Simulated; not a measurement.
# AuBr: a trial structure relaxed, part 4 of 4

Aim: relax AuBr from this start, structure reported for this formula (I4_1/amd, No. 141), and see where it ends.

DFT PBE, scalar-relativistic, plane waves, PAW. Earlier steps stand in the parts before.

**5. Changed: dispersion d3bjatm, occupations.method tetrahedron, width left out**

input.yaml

```yaml
crystal:
  lattice:
    - [-3.728866445, 3.728866445, 4.6770158516]
    - [3.728866445, -3.728866445, 4.6770158516]
    - [3.728866445, 3.728866445, -4.6770158516]
  atoms:
    - { symbol: Au, position: [0.875, 0.125, 0.75] }
    - { symbol: Au, position: [0.875, 0.625, 0.75] }
    - { symbol: Au, position: [0.375, 0.125, 0.25] }
    - { symbol: Au, position: [0.875, 0.125, 0.25] }
    - { symbol: Br, position: [0.2931198663, 0.2931198663, 0.0] }
    - { symbol: Br, position: [0.0431198663, 0.5431198663, 0.5] }
    - { symbol: Br, position: [0.4568801337, 0.9568801337, 0.5] }
    - { symbol: Br, position: [0.7068801337, 0.7068801337, 0.0] }
basis:
  ecutwfc: 420
kpoints:
  mp_grid: { grid: [6, 6, 6] }
hamiltonian:
  xc: pbe
  dispersion: d3bjatm
scf:
  occupations: { method: tetrahedron }
output:
  forces: true
  eigenvalues: true
  stress: true
```

On the command line:

```sh
> dft run input.yaml --threads 1 --pin off --max-ram 2560MiB --backend cpu --events-out ev --progress --plain --runs-dir out
```

Standard output:

```text
Warning: output.forces, output.stress, relax.cell or npt_langevin: where a Kohn–Sham band that disperses or a degenerate level is filled in part under the method tetrahedron, the forces or the stress that this run publishes need not agree with its energy (scf.occupations.method in the input reference, under Limitations); prefer a smearing scheme for the forces or the stress
Warning: RAYON_NUM_THREADS=1 ignored (pool sized by the plan → 1); use --threads N
Engine: dft, x86_64-unknown-linux-gnu
Pseudopotentials: kind: paw
Pseudopotential: Au, paw, valence charge 19, recommended cutoff 420 eV (normal), Au.paw
Pseudopotential: Br, paw, valence charge 7, recommended cutoff 420 eV (normal), Br.paw
Functional definition: PBE
  parameter kappa = 0.804
  parameter beta = 0.06672455060314922
  exchange = pbe_x(kappa = kappa, mu = beta*pi^2/3)
  correlation = pbe_c(beta = beta)
Crystal: 8 atoms, lattice volume = 260.125 Å³
Basis set: ecut = 420 eV, 5071 PW (Γ), exchange–correlation on 96×96×96 points (8 copies of the dense FFT grid, shifted against one another)
Bands: 63, of which v1, the nominal top of the filled ones, is band 52 counted from 1 (51 counted from 0)
Symmetry: 16 space group operations
Space group: I41/amd (ITA 141), of the structure as read, at distance tolerance 6.4e-5 Å
k-points: 30 of 216
Non-local potential: Au, projectors of the file, l = 0: 3, l = 1: 2, l = 2: 2, l = 3: 1
Non-local potential: Br, projectors of the file, l = 0: 2, l = 1: 2, l = 2: 2
PAW form: soft (Blöchl's): semilocal exchange-correlation on the pseudo side does not see the compensation charge
PAW one-centre angular grid: Au, 590 points (default); XC on 64 Gauss nodes
PAW one-centre angular grid: Br, 110 points (default); XC on 64 Gauss nodes
Initial density: superposition of atomic densities (neutral atoms: chi_scale 0, normalization atom), corrected by the library's trained network
Initial wavefunctions: pseudopotential atomic-orbital guess
Functional: x = pbe(κ = 0.804, μ = 0.2195149727645171), c = pbe(β = 0.06672455060314922)
SCF iter   1: F=—  HF=-63733.085820 eV  |F-HF|=—  |Δ(HF+E_count)|=         —  Δρ=1.50e-3  dr2=2.93e-3  ethr=1.77e-3  ⟨swp⟩=7.1  Hψ=8003  notcnv=0  defer=12
preconditioner: auto → Resta (q_TF=auto, 2.342 Å⁻¹)  ε∞=5.6  [insulator: Δε(μ)=2.076 eV  Ē_g=9.075 eV  n_scr=58 (ndim 8)  ℏωp=19.5 eV  f_vac=0.163  ε∞_Penn≈5.6]
SCF iter   2: F=—  HF=-63733.088983 eV  |F-HF|=—  |Δ(HF+E_count)|=   3.16e-3  Δρ=6.84e-4  dr2=4.23e-4  ethr=2.82e-6  ⟨swp⟩=3.2  Hψ=5034  notcnv=0  defer=152
SCF iter   3: F=—  HF=-63733.089507 eV  |F-HF|=—  |Δ(HF+E_count)|=   5.24e-4  Δρ=2.76e-4  dr2=8.77e-5  ethr=4.07e-7  ⟨swp⟩=2.0  Hψ=2831  notcnv=0  defer=152
SCF iter   4: F=—  HF=-63733.089494 eV  |F-HF|=—  |Δ(HF+E_count)|=   1.28e-5  Δρ=3.91e-5  dr2=4.10e-6  ethr=8.44e-8  ⟨swp⟩=2.6  Hψ=3040  notcnv=0  defer=152
SCF iter   5: F=—  HF=-63733.089504 eV  |F-HF|=—  |Δ(HF+E_count)|=   9.90e-6  Δρ=9.78e-6  dr2=3.36e-7  ethr=3.94e-9  ⟨swp⟩=2.9  Hψ=3115  notcnv=0  defer=152
SCF iter   6: F=-63733.089504 eV  HF=-63733.089504 eV  |F-HF|=3.77e-8  |Δ(HF+E_count)|=   4.49e-7  Δρ=3.05e-6  dr2=2.59e-8  ethr=9.62e-11  ⟨swp⟩=8.4  Hψ=8299  notcnv=0
SCF 1 converged in 6 iterations: F = -63733.089504 eV  dr2 = 2.59e-8
SCF converged after 6 iterations
Stability not checked: this state was not tested for a lower state beside it, because cold or Methfessel-Paxton smearing, or corrected tetrahedra, fill the levels in a way that the test cannot read (fill_not_monotonic; see scf.lower_state_search)
Free energy (F): -63733.089504 eV
Harris-Foulkes:  -63733.089504 eV  (|F-HF|=3.77e-8)
Internal energy: -63733.089504 eV  (E = F + TS)
E sigma→0 (E₀):  -63733.089504 eV
Fermi energy:    4.934239 eV
--- Per-component energies (eV) ---
  E_band       = -1926.679644
  E_kinetic    = 2949.607557
  E_local      = -15058.410867  (includes V_loc(G=0)·N_el)
  E_nonlocal   = 580.635484
  E_hartree    = 6302.231292
  E_xc         = -1961.385753
  E_vxc        = -1503.265165  (∫ρ·V_xc dr)
  E_paw        = -47817.804459  (= ΣΔE_a)
  E_vpaw       = -1499.714256  (= ΣTr[D̂ρ^β])
  E_aug_tail   = 0.005712  (compensation charges beyond the density's cutoff)
  E_ewald      = -8725.899639
  E_disp       = -2.068832  (pairwise vdW)
  E_smearing   = -0.000000  (= −TS)
  E_closure    = 0.000000  (closes the sum)
  Σ components = -63733.089504   (vs F -63733.089504, Δ=0.00e0)
--- Forces (eV/Å), atoms counted from 1 ---
  atom   1  Au     0.00000000     0.00000000     0.00000000
  atom   2  Au    -0.00000000     0.00000000    -0.00000000
  atom   3  Au     0.00000000    -0.00000000    -0.00000000
  atom   4  Au     0.00000000    -0.00000000     0.00000000
  atom   5  Br     0.00000000     0.00000000     0.01328259
  atom   6  Br     0.00000000     0.00000000     0.01328259
  atom   7  Br     0.00000000     0.00000000    -0.01328259
  atom   8  Br    -0.00000000     0.00000000    -0.01328259
  max |Σ_I F_I| component: 1.56e-17 eV/Å
--- Stress (GPa, compression-positive) ---
       -1.341338       0.000000       0.000000
        0.000000      -1.341338       0.000000
        0.000000       0.000000      -1.318885
  P = ⅓ Tr σ = -1.3339 GPa (-13.339 kbar)
--- Band table (eV; the first three rows and the last of 30) ---
  k-point 0: bands = ["-98.8187", "-98.8186", "-98.8186", "-98.8185", "-50.6028", "-50.6024", "-50.5991", "-50.5991", "-50.1805", "-50.1731", "-50.1731", "-50.1687", "-50.1163", "-50.1140", "-50.1140", "-50.1115", "-10.2748", "-10.1208", "-9.7569", "-9.7387", "-0.9092", "-0.9092", "-0.1381", "0.0320", "0.9825", "0.9825", "1.5586", "1.5717", "1.6111", "1.6111", "2.1696", "2.1696", "2.2257", "2.3699", "2.5167", "2.5371", "2.6287", "2.6997", "2.9396", "2.9396", "2.9791", "3.0936", "3.0936", "3.1248", "3.1248", "3.1798", "3.6259", "4.1667", "4.1667", "4.4402", "4.4402", "4.9342", "7.0163", "7.4696", "8.5458", "8.9666", "8.9666", "9.8519", "9.8519", "10.1674", "12.4948", "12.7635", "13.2709"]
  k-point 1: bands = ["-98.8187", "-98.8186", "-98.8186", "-98.8185", "-50.6026", "-50.6021", "-50.5993", "-50.5993", "-50.1799", "-50.1735", "-50.1728", "-50.1690", "-50.1161", "-50.1141", "-50.1138", "-50.1117", "-10.2401", "-10.0994", "-9.7848", "-9.7759", "-0.8505", "-0.8104", "-0.1755", "0.0671", "0.9802", "1.0544", "1.2786", "1.4109", "1.5289", "1.6567", "1.9462", "2.2095", "2.2349", "2.2753", "2.5363", "2.5861", "2.6450", "2.8857", "2.9793", "3.0176", "3.0924", "3.1143", "3.1686", "3.1999", "3.2770", "3.2915", "3.5843", "4.0382", "4.1305", "4.1465", "4.4350", "4.8698", "7.0971", "7.8996", "8.6774", "8.7116", "8.8857", "9.1720", "9.9504", "11.0509", "12.3849", "13.0579", "13.3159"]
  k-point 2: bands = ["-98.8187", "-98.8186", "-98.8186", "-98.8185", "-50.6019", "-50.6015", "-50.6000", "-50.5999", "-50.1786", "-50.1749", "-50.1719", "-50.1698", "-50.1157", "-50.1146", "-50.1134", "-50.1121", "-10.1444", "-10.0392", "-9.8765", "-9.8581", "-0.6940", "-0.5438", "-0.2975", "0.0612", "0.9847", "1.0002", "1.1857", "1.2404", "1.4935", "1.5275", "1.8217", "1.9144", "1.9377", "2.2338", "2.6103", "2.7221", "2.9547", "3.0182", "3.1223", "3.1331", "3.1655", "3.1723", "3.2659", "3.3704", "3.3966", "3.4887", "3.5160", "3.6711", "3.9838", "4.0702", "4.4439", "4.7054", "7.3937", "8.1278", "8.2327", "8.4076", "8.6807", "9.9360", "10.3046", "11.6162", "12.2382", "12.5666", "13.3365"]
  k-point 29: bands = ["-98.8186", "-98.8186", "-98.8186", "-98.8186", "-50.6026", "-50.6026", "-50.5991", "-50.5991", "-50.1746", "-50.1746", "-50.1729", "-50.1729", "-50.1142", "-50.1142", "-50.1139", "-50.1139", "-10.1248", "-10.1248", "-9.8302", "-9.8302", "-0.9681", "-0.9681", "0.0103", "0.0103", "1.2420", "1.2420", "1.8191", "1.8191", "1.8389", "1.8389", "2.0048", "2.0048", "2.2159", "2.2159", "2.4942", "2.4942", "2.6490", "2.6490", "2.8733", "2.8733", "2.9079", "2.9079", "3.0136", "3.0136", "3.1227", "3.1227", "3.4595", "3.4595", "3.9564", "3.9564", "4.7706", "4.7706", "7.5057", "7.5057", "8.8227", "8.8227", "10.8457", "10.8457", "11.4646", "11.4646", "11.7156", "11.7156", "12.7646"]
```

Run time: 11 s. Hardware: 1 thread of Intel Xeon 6975P-C (Granite Rapids), shared host; peak memory 0.69 GiB.

| run | ending | energy change | pressure (GPa) | gap (eV) | force (eV/Å) | cycles | time |
| --- | --- | --- | --- | --- | --- | --- | --- |
| step 4 | converged | 0 | 0.0 | 2.08 | 0.00 | - | 69 s |
| variant | converged | -258.6 meV/atom (σ→0) (offset of the dispersion model) | -1.3 | 2.08 | 0.01 | 6 | 11 s |

Changing the dispersion term and smearing moves the energy by -258.6 meV/atom (σ→0 values), and the pressure goes from 0.0 to -1.3 GPa.

**6. Results**

The summary covers parts 1 to 4. Changes of volume or cell count from the first structure of part 1.

Formation energies count from the elements, computed with the same settings in runs not shown here.

```
                          quantity                                                                      value
               cell (conventional)  a = 7.458 Å, b = 7.458 Å, c = 9.354 Å, α = 90.00°, β = 90.00°, γ = 90.00°
                       space group                                                         I4_1/amd (No. 141)
                            volume                                                              32.52 Å³/atom
                   gap on the mesh                                                                    2.08 eV
formation energy from the elements                                                             -0.124 eV/atom
```

In words: The space group stayed I4_1/amd, and from the first guess the volume went from 27.85 to 32.52 Å³/atom. With -0.12 eV/atom it lies under the elements, which doesn't yet make it stable against other compounds of them. These runs have no spin-orbit coupling; with Au it would split and shift bands.

These are semilocal Kohn-Sham gaps, which aren't the measured quantity. Such gaps usually fall short of the measured ones.
